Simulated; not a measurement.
# ScOF: a trial structure relaxed, part 3 of 3

Aim: relax a trial structure of ScOF and see where it ends.

DFT PBE, scalar-relativistic, plane waves, PAW. The steps go on from the part before.

### 5 Full relaxation

The end of the coarse run is made exact in the group found at a tolerance of 0.06 Å and reduced to its primitive cell. The moments had died out, so spin is switched off.

File input.yaml:

```yaml
crystal:
  lattice:
    - [3.6460218027, 0.0, 0.0]
    - [-1.8230109014, 3.1575475039, 0.0]
    - [0.0, 0.0, 2.7356901077]
  atoms:
    - { symbol: Sc, position: [0.0, 0.0, 0.0] }
    - { symbol: O, position: [0.3333333333, 0.6666666667, 0.5] }
    - { symbol: F, position: [0.6666666667, 0.3333333333, 0.5] }
basis:
  ecutwfc: 420
kpoints:
  mp_grid: { grid: [12, 12, 16] }
hamiltonian:
  xc: pbe
scf:
  occupations: { method: gaussian, width: 0.1 }
output:
  forces: true
  stress: true
  eigenvalues: true
  write_density: true
  write_potential: true
  elf: true
  volumetric_format: npy
relax:
  adjacent_minimum: "off"
  f_tol: 0.01
  max_steps: 80
  cell: { stress_tol: 0.05 }
```

On the command line:

```bash
$ dft run input.yaml --threads 1 --pin off --max-ram 2560MiB --backend cpu --events-out ev --progress --plain --runs-dir out
```

Log, cut to the lines that bear on the results:

```text
Warning: RAYON_NUM_THREADS=1 ignored (pool sized by the plan → 1); use --threads N
[...]
Pseudopotentials: kind: paw
Pseudopotential: Sc, paw, valence charge 11, recommended cutoff 420 eV (normal), Sc.paw
Pseudopotential: O, paw, valence charge 6, recommended cutoff 420 eV (normal), O.paw
Pseudopotential: F, paw, valence charge 7, recommended cutoff 420 eV (normal), F.paw
Functional definition: PBE
[...]
Crystal: 3 atoms, lattice volume = 31.495 Å³
[...]
  cell:  # Å, volume = 31.4904 Å³
    - [3.6463684555881293, 2.887014833819086e-11, -7.41184748417621e-35]
    - [-1.823184227819067, 3.1578477140831147, -2.712924468082631e-35]
    - [-5.56127169262519e-35, -5.56127169262519e-35, 2.734801876147385]
  atoms:
    - { symbol: Sc, position: [-5.159876634785789e-35, -4.744015760476475e-35, 0.0] }
    - { symbol: O, position: [0.3333333333333333, 0.6666666666666665, 0.49999999999999994] }
    - { symbol: F, position: [0.6666666666666666, 0.3333333333333333, 0.49999999999999994] }
```

Run time: 36 s. Hardware: 1 thread of Arm Neoverse V2, shared host; peak memory 0.4 GiB.

Relaxation path:

```
step  energy from step 1 (eV/cell)  largest force component (eV/Å)  pressure (GPa)  volume (Å³)
   1                        0.0000                          0.0000           -0.01        31.49
   2                        0.0000                          0.0000           -0.01        31.49
   3                        0.0000                          0.0000            0.00        31.49
   4                        0.0000                          0.0000           -0.01        31.49
```

Step 1 is the start. Step 4 repeats the geometry before it on a plane-wave basis chosen anew for that cell, so its energy need not be comparable with the rows above. Step 2 was tried and not accepted.

|  | before | after | change |
| --- | --- | --- | --- |
| a (Å) | 3.646 | 3.646 | 0.0 % |
| b (Å) | 3.646 | 3.646 | 0.0 % |
| c (Å) | 2.736 | 2.735 | 0.0 % |
| volume (Å³/atom) | 10.50 | 10.50 | 0.0 % |
| shortest distance (Å) | 2.105 | 2.105 | 0.0 % |
| space group (0.01 Å) | P-6m2 | P-6m2 | same |

Forces and stress were held to the start's 12 operations: a distortion of lower symmetry was not tested.

Density in a lattice plane of the grid's cell (edges 3.65 and 3.65 Å, at 0.500 of the third edge), which holds O and F.

Ten even steps from ' ' (0.12 e/Å³) to '@' (12.80 e/Å³):
```
                                                
                                                
                ..........                      
              ..::::::::....                    
          ..::--======--::..                    
        ..::--==++++==--..                      
        ..::==++++++--::..                      
        ..--======--::..                        
        ..::------::..                          
        ....::....              ..::::::..      
                            ..::==++==--::..    
                          ..--++##%%**==::..    
                        ..--++%%@@@@##--..      
                        ::==##@@@@##++::..      
                      ..::==**##**==::..        
                      ..::--====--....          
                        ..........              
                                                
                                                
                                                
```
Columns run along the first of these edges and rows up along the second, over one cell in 24 and 20 even steps from the bottom left corner. Atoms in the plane (fractional): O at (0.33, 0.67), F at (0.67, 0.33).

ELF in the same plane.

Ten even steps from '0' (0.07) to '9' (0.83):
```
000011222222222222110000
000134566777776654210000
002367899999998864210000
013589999889999863100000
024799987678999742000000
025899864468997420011100
025899643579873101233210
025898766788631024676520
025899888985311368998631
025899999852114789999741
025899997410258998999741
025799864102589877899741
024677531025898656799730
013454210158997667899620
012221001479998789997410
001100002589999999974200
000000012578999987642000
000000001345666543210000
000000000011111100000000
000000000000000000000000
```
Columns run along the first of these edges and rows up along the second, over one cell in 24 and 20 even steps from the bottom left corner. Atoms in the plane (fractional): O at (0.33, 0.67), F at (0.67, 0.33).

Both are smooth fields of the valence electrons: close to the nuclei they are not physical.

Maxima of ELF outside the ion cores: 0.84 in the shell around O, 0.6 Å from O; 0.83 beside O, off the lines to its neighbours, 0.6 Å from O; 0.82 in the shell around F, 0.6 Å from F.

### 6 What came out

What follows sums up all 3 parts. Changes of volume or cell count from the first structure of part 1.

```
                                                              quantity                                                                       value
                                symmetry at the end (tolerance 0.05 Å)                                                 space group P-6m2 (No. 187)
                                                     conventional cell  a = 3.646 Å, b = 3.646 Å, c = 2.735 Å, α = 90.00°, β = 90.00°, γ = 120.00°
                                                                volume                                                               10.50 Å³/atom
energy over the elements (uncorrected; H, N, O, F and Cl as molecules)                                                               -2.04 eV/atom
                                                       gap on the mesh                                                                none (metal)
```

The space group P-6m2 (No. 187) is kept, and the volume per atom shrinks by 26.0 % from the first guess. It lies below the elements, which doesn't yet make it stable: competing phases were not computed in this session. No finished test with a distortion of lower symmetry is shown, so the end may be a saddle point. Other magnetic orders were not searched.
